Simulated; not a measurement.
**MoN (sextet): PBE, BLYP, r2SCAN, B97M-V, PBE0, B3LYP, wB97M-V over vertical spin and charge gaps, def2-QZVPP**

Aim: run MoN (sextet) with these functionals over vertical spin and charge gaps, and hold them against the top wave-function level at the same points.

Computed with an electronic-structure code, Gaussian basis. Level: def2-QZVPP, all electrons in the functionals.

Plan: PBE, BLYP, r2SCAN, B97M-V, PBE0, B3LYP, wB97M-V, at charge 0, sextet; charge 0, quartet; charge 0, octet; charge 1, quintet; charge 1, septet (not every functional at every point).

2 further runs of the same task are left out: 2 set aside as unsound or not needed.

## (1) What is computed

The geometry is a PBE0/def2-TZVP stationary point (not a proven minimum). No spin-orbit coupling is included. Elements past krypton take def2 core potentials.

2 atoms, charge 0, spin multiplicity 6.

Atoms are counted from 1 here; the program's logs count them from 0.

Bond lengths: Mo1–N2 1.834 Å.

No dispersion term is added; B97M-V, wB97M-V hold VV10 nonlocal correlation. B3LYP takes the VWN-RPA correlation.

The geometry shown and the zero of energy belong to the point charge 0, sextet. The yardstick, UCCSD(T), and other wave-function levels (R restricted, U unrestricted, valence and pair active spaces) come from earlier runs.

## (2) PBE, charge 0, sextet

Input file in.yaml:

```yaml
crystal:
  periodic: [false, false, false]
  atoms:
    - {symbol: Mo, position_ang: [0.000000, 0.000000, 0.000000]}
    - {symbol: N, position_ang: [0.000000, 0.000000, 1.833800]}
basis:
  gaussian: {orbitals: "def2-QZVPP.json"}
magnetization: {spin_polarized: true, initial_magnetization: 5}
hamiltonian: {xc: {name: PBE}}
output: {orbitals: {seedname: orbitals}}
```

Started as:

```bash
dft run in.yaml --threads 2 --pin off --events-out ev --progress --plain --max-ram 24576MiB --backend cuda --devices 0, --max-vram 18GiB
```

Log (excerpt; [...] marks lines left out):

```text
Functional definition: PBE
  name "PBE"
  cite "Perdew, Burke & Ernzerhof, Phys. Rev. Lett. 77, 3865 (1996) doi:10.1103/PhysRevLett.77.3865"
  parent pbe
[...]
555 factors; their error is unknown
[...]
mean field -3340.76305327 eV, -122.7707777570 hartree, gradient 8.8e-6 eV, S^2 8.790641; 12 other end points of the search recorded, 0 dependent functions left out
reference -3340.76310353 eV, -122.7707796041 hartree; 13, 8 occupied and 125, 130 virtual orbitals, 555 factors
Total energy: -3340.76310353 eV, -122.7707796041 hartree
```

It took 29 s on 1 × H100 (card shared with other runs) with 2 threads of AMD EPYC 7R13, shared host; peak host memory 0.78 GiB.

From the report: ⟨S²⟩ of the determinant 8.791 (pure sextet: 8.75).

## (3) PBE, charge 0, quartet

Changes to in.yaml since step 2:

```diff
@@ -7,3 +7,3 @@
   gaussian: {orbitals: "def2-QZVPP.json"}
-magnetization: {spin_polarized: true, initial_magnetization: 5}
+magnetization: {spin_polarized: true, initial_magnetization: 3}
 hamiltonian: {xc: {name: PBE}}
```

Same command.

Log (excerpt; [...] marks lines left out):

```text
Functional definition: PBE
  name "PBE"
  cite "Perdew, Burke & Ernzerhof, Phys. Rev. Lett. 77, 3865 (1996) doi:10.1103/PhysRevLett.77.3865"
  parent pbe
[...]
555 factors; their error is unknown
[...]
mean field -3343.25072532 eV, -122.8621980188 hartree, gradient 3.9e-5 eV, S^2 3.951455; 5 other end points of the search recorded, 0 dependent functions left out
reference -3343.25077127 eV, -122.8621997075 hartree; 12, 9 occupied and 126, 129 virtual orbitals, 555 factors
Total energy: -3343.25077127 eV, -122.8621997075 hartree
```

It took 27 s on 1 × H100 (card shared with other runs) with 2 threads of AMD EPYC 7R13, shared host; peak host memory 0.77 GiB.

From the report: ⟨S²⟩ of the determinant 3.951 (pure quartet: 3.75).

From charge 0, sextet: -2.488 eV.

## (4) PBE, charge 0, octet

Changes to in.yaml since step 3:

```diff
@@ -7,3 +7,3 @@
   gaussian: {orbitals: "def2-QZVPP.json"}
-magnetization: {spin_polarized: true, initial_magnetization: 3}
+magnetization: {spin_polarized: true, initial_magnetization: 7}
 hamiltonian: {xc: {name: PBE}}
```

Launched as before.

Log (excerpt; [...] marks lines left out):

```text
Functional definition: PBE
  name "PBE"
  cite "Perdew, Burke & Ernzerhof, Phys. Rev. Lett. 77, 3865 (1996) doi:10.1103/PhysRevLett.77.3865"
  parent pbe
[...]
555 factors; their error is unknown
[...]
mean field -3338.30440661 eV, -122.6804241590 hartree, gradient 1.3e-5 eV, S^2 15.755859; 4 other end points of the search recorded, 0 dependent functions left out
reference -3338.30446067 eV, -122.6804261456 hartree; 14, 7 occupied and 124, 131 virtual orbitals, 555 factors
Total energy: -3338.30446067 eV, -122.6804261456 hartree
```

Run time: 18 s. Hardware: 1 × H100 (card shared with other runs) with 2 threads of AMD EPYC 7R13, shared host; peak host memory 0.78 GiB.

From the report: ⟨S²⟩ of the determinant 15.756 (pure octet: 15.75).

From charge 0, sextet: +2.459 eV.

## (5) PBE, charge 1, septet

Changes to in.yaml since step 4:

```diff
@@ -7,3 +7,4 @@
   gaussian: {orbitals: "def2-QZVPP.json"}
-magnetization: {spin_polarized: true, initial_magnetization: 7}
+total_charge: 1
+magnetization: {spin_polarized: true, initial_magnetization: 6}
 hamiltonian: {xc: {name: PBE}}
```

Launched as before.

Log (excerpt; [...] marks lines left out):

```text
Functional definition: PBE
  name "PBE"
  cite "Perdew, Burke & Ernzerhof, Phys. Rev. Lett. 77, 3865 (1996) doi:10.1103/PhysRevLett.77.3865"
  parent pbe
[...]
555 factors; their error is unknown
[...]
mean field -3330.63557841 eV, -122.3985999207 hartree, gradient 7.0e-6 eV, S^2 12.010290; 16 other end points of the search recorded, 0 dependent functions left out
reference -3330.63562281 eV, -122.3986015525 hartree; 13, 7 occupied and 125, 131 virtual orbitals, 555 factors
Total energy: -3330.63562281 eV, -122.3986015525 hartree
```

Run time: 21 s. Hardware: 1 × H100 (card shared with other runs) with 2 threads of AMD EPYC 7R13, shared host; peak host memory 0.79 GiB.

From the report: ⟨S²⟩ of the determinant 12.010 (pure septet: 12.00).

From charge 0, sextet: +10.127 eV.

## (6) BLYP, charge 0, sextet

Input file in.yaml:

```yaml
crystal:
  periodic: [false, false, false]
  atoms:
    - {symbol: Mo, position_ang: [0.000000, 0.000000, 0.000000]}
    - {symbol: N, position_ang: [0.000000, 0.000000, 1.833800]}
basis:
  gaussian: {orbitals: "def2-QZVPP.json"}
magnetization: {spin_polarized: true, initial_magnetization: 5}
hamiltonian: {xc: {name: BLYP}}
```

Same command.

Log (excerpt; [...] marks lines left out):

```text
Functional definition: BLYP
  name "BLYP"
  cite "Becke, Phys. Rev. A 38, 3098 (1988) doi:10.1103/PhysRevA.38.3098"
  cite "Lee, Yang & Parr, Phys. Rev. B 37, 785 (1988) doi:10.1103/PhysRevB.37.785"
[...]
555 factors; their error is unknown
[...]
mean field -3340.91490195 eV, -122.7763580933 hartree, gradient 1.7e-5 eV, S^2 8.773465; 12 other end points of the search recorded, 0 dependent functions left out
reference -3340.91517141 eV, -122.7763679956 hartree; 13, 8 occupied and 125, 130 virtual orbitals, 555 factors
Total energy: -3340.91517141 eV, -122.7763679956 hartree
```

Run time: 29 s. Hardware: 1 × H100 (card shared with other runs) with 2 threads of AMD EPYC 7R13, shared host; peak host memory 0.78 GiB.

From the report: ⟨S²⟩ of the determinant 8.773 (pure sextet: 8.75).

## (7) BLYP, charge 0, quartet

Changes to in.yaml since step 6:

```diff
@@ -7,3 +7,3 @@
   gaussian: {orbitals: "def2-QZVPP.json"}
-magnetization: {spin_polarized: true, initial_magnetization: 5}
+magnetization: {spin_polarized: true, initial_magnetization: 3}
 hamiltonian: {xc: {name: BLYP}}
```

Launched as before.

Log (excerpt; [...] marks lines left out):

```text
Functional definition: BLYP
  name "BLYP"
  cite "Becke, Phys. Rev. A 38, 3098 (1988) doi:10.1103/PhysRevA.38.3098"
  cite "Lee, Yang & Parr, Phys. Rev. B 37, 785 (1988) doi:10.1103/PhysRevB.37.785"
[...]
555 factors; their error is unknown
[...]
mean field -3343.48721137 eV, -122.8708887210 hartree, gradient 2.0e-5 eV, S^2 3.888618; 4 other end points of the search recorded, 0 dependent functions left out
reference -3343.48747324 eV, -122.8708983445 hartree; 12, 9 occupied and 126, 129 virtual orbitals, 555 factors
Total energy: -3343.48747324 eV, -122.8708983445 hartree
```

Wall time 10 s (1 × H100 (card shared with other runs) with 2 threads of AMD EPYC 7R13, shared host); peak host memory 0.78 GiB.

From the report: ⟨S²⟩ of the determinant 3.889 (pure quartet: 3.75).

From charge 0, sextet: -2.572 eV.

## (8) BLYP, charge 0, octet

Changes to in.yaml since step 7:

```diff
@@ -7,3 +7,3 @@
   gaussian: {orbitals: "def2-QZVPP.json"}
-magnetization: {spin_polarized: true, initial_magnetization: 3}
+magnetization: {spin_polarized: true, initial_magnetization: 7}
 hamiltonian: {xc: {name: BLYP}}
```

The command is unchanged.

Log (excerpt; [...] marks lines left out):

```text
Functional definition: BLYP
  name "BLYP"
  cite "Becke, Phys. Rev. A 38, 3098 (1988) doi:10.1103/PhysRevA.38.3098"
  cite "Lee, Yang & Parr, Phys. Rev. B 37, 785 (1988) doi:10.1103/PhysRevB.37.785"
[...]
555 factors; their error is unknown
[...]
mean field -3338.26531318 eV, -122.6789875017 hartree, gradient 7.6e-6 eV, S^2 15.754442; 10 other end points of the search recorded, 0 dependent functions left out
reference -3338.26558866 eV, -122.6789976256 hartree; 14, 7 occupied and 124, 131 virtual orbitals, 555 factors
Total energy: -3338.26558866 eV, -122.6789976256 hartree
```

Wall time 22 s (1 × H100 (card shared with other runs) with 2 threads of AMD EPYC 7R13, shared host); peak host memory 0.78 GiB.

From the report: ⟨S²⟩ of the determinant 15.754 (pure octet: 15.75).

From charge 0, sextet: +2.650 eV.

## (9) BLYP, charge 1, septet

Changes to in.yaml since step 8:

```diff
@@ -7,3 +7,4 @@
   gaussian: {orbitals: "def2-QZVPP.json"}
-magnetization: {spin_polarized: true, initial_magnetization: 7}
+total_charge: 1
+magnetization: {spin_polarized: true, initial_magnetization: 6}
 hamiltonian: {xc: {name: BLYP}}
```

Same command.

Log (excerpt; [...] marks lines left out):

```text
Functional definition: BLYP
  name "BLYP"
  cite "Becke, Phys. Rev. A 38, 3098 (1988) doi:10.1103/PhysRevA.38.3098"
  cite "Lee, Yang & Parr, Phys. Rev. B 37, 785 (1988) doi:10.1103/PhysRevB.37.785"
[...]
555 factors; their error is unknown
[...]
mean field -3330.83564158 eV, -122.4059521066 hartree, gradient 4.4e-6 eV, S^2 12.005884; 21 other end points of the search recorded, 0 dependent functions left out
reference -3330.83590465 eV, -122.4059617742 hartree; 13, 7 occupied and 125, 131 virtual orbitals, 555 factors
Total energy: -3330.83590465 eV, -122.4059617742 hartree
```

It took 22 s on 1 × H100 (card shared with other runs) with 2 threads of AMD EPYC 7R13, shared host; peak host memory 0.79 GiB.

From the report: ⟨S²⟩ of the determinant 12.006 (pure septet: 12.00).

From charge 0, sextet: +10.079 eV.

## (10) r2SCAN, charge 0, sextet

Input file in.yaml:

```yaml
crystal:
  periodic: [false, false, false]
  atoms:
    - {symbol: Mo, position_ang: [0.000000, 0.000000, 0.000000]}
    - {symbol: N, position_ang: [0.000000, 0.000000, 1.833800]}
basis:
  gaussian: {orbitals: "def2-QZVPP.json"}
magnetization: {spin_polarized: true, initial_magnetization: 5}
hamiltonian: {xc: {name: r2SCAN}}
```

The command is unchanged.

Log (excerpt; [...] marks lines left out):

```text
Functional definition: r2SCAN
  name "r2SCAN"
  cite "Furness, Kaplan, Ning, Perdew & Sun, J. Phys. Chem. Lett. 11, 8208 (2020) doi:10.1021/acs.jpclett.0c02405"
  cite "Furness, Kaplan, Ning, Perdew & Sun, J. Phys. Chem. Lett. 11, 9248 (2020) doi:10.1021/acs.jpclett.0c03077"
  parent r2scan
[...]
555 factors; their error is unknown
[...]
mean field -3342.09210083 eV, -122.8196193542 hartree, gradient 8.7e-6 eV, S^2 8.855455; 6 other end points of the search recorded, 0 dependent functions left out
reference -3342.09212186 eV, -122.8196201268 hartree; 13, 8 occupied and 125, 130 virtual orbitals, 555 factors
Total energy: -3342.09212186 eV, -122.8196201268 hartree
```

Wall time 12 s (1 × H100 (card shared with other runs) with 2 threads of AMD EPYC 7R13, shared host); peak host memory 0.82 GiB.

From the report: ⟨S²⟩ of the determinant 8.855 (pure sextet: 8.75).

## (11) r2SCAN, charge 0, quartet

Changes to in.yaml since step 10:

```diff
@@ -7,3 +7,3 @@
   gaussian: {orbitals: "def2-QZVPP.json"}
-magnetization: {spin_polarized: true, initial_magnetization: 5}
+magnetization: {spin_polarized: true, initial_magnetization: 3}
 hamiltonian: {xc: {name: r2SCAN}}
```

The command is unchanged.

Log (excerpt; [...] marks lines left out):

```text
Functional definition: r2SCAN
  name "r2SCAN"
  cite "Furness, Kaplan, Ning, Perdew & Sun, J. Phys. Chem. Lett. 11, 8208 (2020) doi:10.1021/acs.jpclett.0c02405"
  cite "Furness, Kaplan, Ning, Perdew & Sun, J. Phys. Chem. Lett. 11, 9248 (2020) doi:10.1021/acs.jpclett.0c03077"
  parent r2scan
[...]
555 factors; their error is unknown
[...]
mean field -3344.23107359 eV, -122.8982251531 hartree, gradient 3.5e-5 eV, S^2 4.264998; 7 other end points of the search recorded, 0 dependent functions left out
reference -3344.23109431 eV, -122.8982259146 hartree; 12, 9 occupied and 126, 129 virtual orbitals, 555 factors
Total energy: -3344.23109431 eV, -122.8982259146 hartree
```

Run time: 14 s. Hardware: 1 × H100 (card shared with other runs) with 2 threads of AMD EPYC 7R13, shared host; peak host memory 0.83 GiB.

From the report: ⟨S²⟩ of the determinant 4.265 (pure quartet: 3.75). The determinant is far from a pure spin state, so its energy mixes those of several spin states (harmless only where they are near-degenerate, as at dissociation).

From charge 0, sextet: -2.139 eV.

## (12) r2SCAN, charge 0, octet

Changes to in.yaml since step 11:

```diff
@@ -7,3 +7,3 @@
   gaussian: {orbitals: "def2-QZVPP.json"}
-magnetization: {spin_polarized: true, initial_magnetization: 3}
+magnetization: {spin_polarized: true, initial_magnetization: 7}
 hamiltonian: {xc: {name: r2SCAN}}
```

Same command.

Log (excerpt; [...] marks lines left out):

```text
Functional definition: r2SCAN
  name "r2SCAN"
  cite "Furness, Kaplan, Ning, Perdew & Sun, J. Phys. Chem. Lett. 11, 8208 (2020) doi:10.1021/acs.jpclett.0c02405"
  cite "Furness, Kaplan, Ning, Perdew & Sun, J. Phys. Chem. Lett. 11, 9248 (2020) doi:10.1021/acs.jpclett.0c03077"
  parent r2scan
[...]
555 factors; their error is unknown
[...]
mean field -3340.00047669 eV, -122.7427535847 hartree, gradient 1.3e-5 eV, S^2 15.760956; 1 other end points of the search recorded, 0 dependent functions left out
reference -3340.00049933 eV, -122.7427544166 hartree; 14, 7 occupied and 124, 131 virtual orbitals, 555 factors
Total energy: -3340.00049933 eV, -122.7427544166 hartree
```

Run time: 21 s. Hardware: 1 × H100 (card shared with other runs) with 2 threads of AMD EPYC 7R13, shared host; peak host memory 0.81 GiB.

From the report: ⟨S²⟩ of the determinant 15.761 (pure octet: 15.75).

From charge 0, sextet: +2.092 eV.

## (13) r2SCAN, charge 1, septet

Changes to in.yaml since step 12:

```diff
@@ -7,3 +7,4 @@
   gaussian: {orbitals: "def2-QZVPP.json"}
-magnetization: {spin_polarized: true, initial_magnetization: 7}
+total_charge: 1
+magnetization: {spin_polarized: true, initial_magnetization: 6}
 hamiltonian: {xc: {name: r2SCAN}}
```

Launched as before.

Log (excerpt; [...] marks lines left out):

```text
Functional definition: r2SCAN
  name "r2SCAN"
  cite "Furness, Kaplan, Ning, Perdew & Sun, J. Phys. Chem. Lett. 11, 8208 (2020) doi:10.1021/acs.jpclett.0c02405"
  cite "Furness, Kaplan, Ning, Perdew & Sun, J. Phys. Chem. Lett. 11, 9248 (2020) doi:10.1021/acs.jpclett.0c03077"
  parent r2scan
[...]
555 factors; their error is unknown
[...]
mean field -3332.23295199 eV, -122.4573023170 hartree, gradient 1.1e-5 eV, S^2 12.022303; 22 other end points of the search recorded, 0 dependent functions left out
reference -3332.23296876 eV, -122.4573029332 hartree; 13, 7 occupied and 125, 131 virtual orbitals, 555 factors
Total energy: -3332.23296876 eV, -122.4573029332 hartree
```

It took 24 s on 1 × H100 (card shared with other runs) with 2 threads of AMD EPYC 7R13, shared host; peak host memory 0.83 GiB.

From the report: ⟨S²⟩ of the determinant 12.022 (pure septet: 12.00).

From charge 0, sextet: +9.859 eV.

## (14) B97M-V, charge 0, sextet

Input file in.yaml:

```yaml
crystal:
  periodic: [false, false, false]
  atoms:
    - {symbol: Mo, position_ang: [0.000000, 0.000000, 0.000000]}
    - {symbol: N, position_ang: [0.000000, 0.000000, 1.833800]}
basis:
  gaussian: {orbitals: "def2-QZVPP.json"}
magnetization: {spin_polarized: true, initial_magnetization: 5}
hamiltonian: {xc: {name: B97M-V}}
```

Launched as before.

Log (excerpt; [...] marks lines left out):

```text
Functional definition: B97M-V
  name "B97M-V"
  cite "Mardirossian & Head-Gordon, J. Chem. Phys. 142, 074111 (2015) doi:10.1063/1.4907719"
  cite "Becke, J. Chem. Phys. 107, 8554 (1997) doi:10.1063/1.475007"
  cite "Vydrov & Van Voorhis, J. Chem. Phys. 133, 244103 (2010) doi:10.1063/1.3521275"
  # Of w^i u^j: cxij and so on, Table III.
[...]
  gx(w, u) = cx00 + cx01*u + cx02*u^2 + (cx10 + cx11*u)*w
[...]
  gos(w, u) = cos00 + cos01*u + cos03*u^3 + cos10*w + cos32*w^3*u^2
[...]
      + integral(e_c_pw_mod_opposite_spin*gos(b97_w_opposite, b97_u_opposite)) + vv10(b, c)
555 factors; their error is unknown
[...]
mean field -3341.49503234 eV, -122.7976774919 hartree, gradient 8.6e-6 eV, S^2 8.846494; 9 other end points of the search recorded, 0 dependent functions left out
reference -3341.49510486 eV, -122.7976801568 hartree; 13, 8 occupied and 125, 130 virtual orbitals, 555 factors
Total energy: -3341.49510486 eV, -122.7976801568 hartree
```

Wall time 49 s (1 × H100 (card shared with other runs) with 2 threads of AMD EPYC 7R13, shared host); peak host memory 0.89 GiB.

From the report: ⟨S²⟩ of the determinant 8.846 (pure sextet: 8.75).

## (15) B97M-V, charge 0, quartet

Changes to in.yaml since step 14:

```diff
@@ -7,3 +7,3 @@
   gaussian: {orbitals: "def2-QZVPP.json"}
-magnetization: {spin_polarized: true, initial_magnetization: 5}
+magnetization: {spin_polarized: true, initial_magnetization: 3}
 hamiltonian: {xc: {name: B97M-V}}
```

Launched as before.

Log (excerpt; [...] marks lines left out):

```text
Functional definition: B97M-V
  name "B97M-V"
  cite "Mardirossian & Head-Gordon, J. Chem. Phys. 142, 074111 (2015) doi:10.1063/1.4907719"
  cite "Becke, J. Chem. Phys. 107, 8554 (1997) doi:10.1063/1.475007"
  cite "Vydrov & Van Voorhis, J. Chem. Phys. 133, 244103 (2010) doi:10.1063/1.3521275"
  # Of w^i u^j: cxij and so on, Table III.
[...]
  gx(w, u) = cx00 + cx01*u + cx02*u^2 + (cx10 + cx11*u)*w
[...]
  gos(w, u) = cos00 + cos01*u + cos03*u^3 + cos10*w + cos32*w^3*u^2
[...]
      + integral(e_c_pw_mod_opposite_spin*gos(b97_w_opposite, b97_u_opposite)) + vv10(b, c)
555 factors; their error is unknown
[...]
mean field -3343.69839682 eV, -122.8786496429 hartree, gradient 5.3e-5 eV, S^2 4.255449; 9 other end points of the search recorded, 0 dependent functions left out
reference -3343.69846219 eV, -122.8786520454 hartree; 12, 9 occupied and 126, 129 virtual orbitals, 555 factors
Total energy: -3343.69846219 eV, -122.8786520454 hartree
```

Wall time 15 s (1 × H100 (card shared with other runs) with 2 threads of AMD EPYC 7R13, shared host); peak host memory 0.86 GiB.

From the report: ⟨S²⟩ of the determinant 4.255 (pure quartet: 3.75). The determinant is far from a pure spin state, so its energy mixes those of several spin states (harmless only where they are near-degenerate, as at dissociation).

From charge 0, sextet: -2.203 eV.

## (16) B97M-V, charge 0, octet

Changes to in.yaml since step 15:

```diff
@@ -7,3 +7,3 @@
   gaussian: {orbitals: "def2-QZVPP.json"}
-magnetization: {spin_polarized: true, initial_magnetization: 3}
+magnetization: {spin_polarized: true, initial_magnetization: 7}
 hamiltonian: {xc: {name: B97M-V}}
```

The command is unchanged.

Log (excerpt; [...] marks lines left out):

```text
Functional definition: B97M-V
  name "B97M-V"
  cite "Mardirossian & Head-Gordon, J. Chem. Phys. 142, 074111 (2015) doi:10.1063/1.4907719"
  cite "Becke, J. Chem. Phys. 107, 8554 (1997) doi:10.1063/1.475007"
  cite "Vydrov & Van Voorhis, J. Chem. Phys. 133, 244103 (2010) doi:10.1063/1.3521275"
  # Of w^i u^j: cxij and so on, Table III.
[...]
  gx(w, u) = cx00 + cx01*u + cx02*u^2 + (cx10 + cx11*u)*w
[...]
  gos(w, u) = cos00 + cos01*u + cos03*u^3 + cos10*w + cos32*w^3*u^2
[...]
      + integral(e_c_pw_mod_opposite_spin*gos(b97_w_opposite, b97_u_opposite)) + vv10(b, c)
555 factors; their error is unknown
[...]
mean field -3339.46405661 eV, -122.7230405105 hartree, gradient 1.8e-5 eV, S^2 15.761191; 4 other end points of the search recorded, 0 dependent functions left out
reference -3339.46413311 eV, -122.7230433218 hartree; 14, 7 occupied and 124, 131 virtual orbitals, 555 factors
Total energy: -3339.46413311 eV, -122.7230433218 hartree
```

Wall time 20 s (1 × H100 (card shared with other runs) with 2 threads of AMD EPYC 7R13, shared host); peak host memory 0.88 GiB.

From the report: ⟨S²⟩ of the determinant 15.761 (pure octet: 15.75).

From charge 0, sextet: +2.031 eV.

## (17) B97M-V, charge 1, septet

Changes to in.yaml since step 16:

```diff
@@ -7,3 +7,4 @@
   gaussian: {orbitals: "def2-QZVPP.json"}
-magnetization: {spin_polarized: true, initial_magnetization: 7}
+total_charge: 1
+magnetization: {spin_polarized: true, initial_magnetization: 6}
 hamiltonian: {xc: {name: B97M-V}}
```

Same command.

Log (excerpt; [...] marks lines left out):

```text
Functional definition: B97M-V
  name "B97M-V"
  cite "Mardirossian & Head-Gordon, J. Chem. Phys. 142, 074111 (2015) doi:10.1063/1.4907719"
  cite "Becke, J. Chem. Phys. 107, 8554 (1997) doi:10.1063/1.475007"
  cite "Vydrov & Van Voorhis, J. Chem. Phys. 133, 244103 (2010) doi:10.1063/1.3521275"
  # Of w^i u^j: cxij and so on, Table III.
[...]
  gx(w, u) = cx00 + cx01*u + cx02*u^2 + (cx10 + cx11*u)*w
[...]
  gos(w, u) = cos00 + cos01*u + cos03*u^3 + cos10*w + cos32*w^3*u^2
[...]
      + integral(e_c_pw_mod_opposite_spin*gos(b97_w_opposite, b97_u_opposite)) + vv10(b, c)
555 factors; their error is unknown
[...]
mean field -3331.80559596 eV, -122.4415972725 hartree, gradient 2.0e-6 eV, S^2 12.012877; 13 other end points of the search recorded, 0 dependent functions left out
reference -3331.80565194 eV, -122.4415993300 hartree; 13, 7 occupied and 125, 131 virtual orbitals, 555 factors
Total energy: -3331.80565194 eV, -122.4415993300 hartree
```

It took 32 s on 1 × H100 (card shared with other runs) with 2 threads of AMD EPYC 7R13, shared host; peak host memory 0.91 GiB.

From the report: ⟨S²⟩ of the determinant 12.013 (pure septet: 12.00).

From charge 0, sextet: +9.689 eV.

(Part 1 of 2 ends here.)
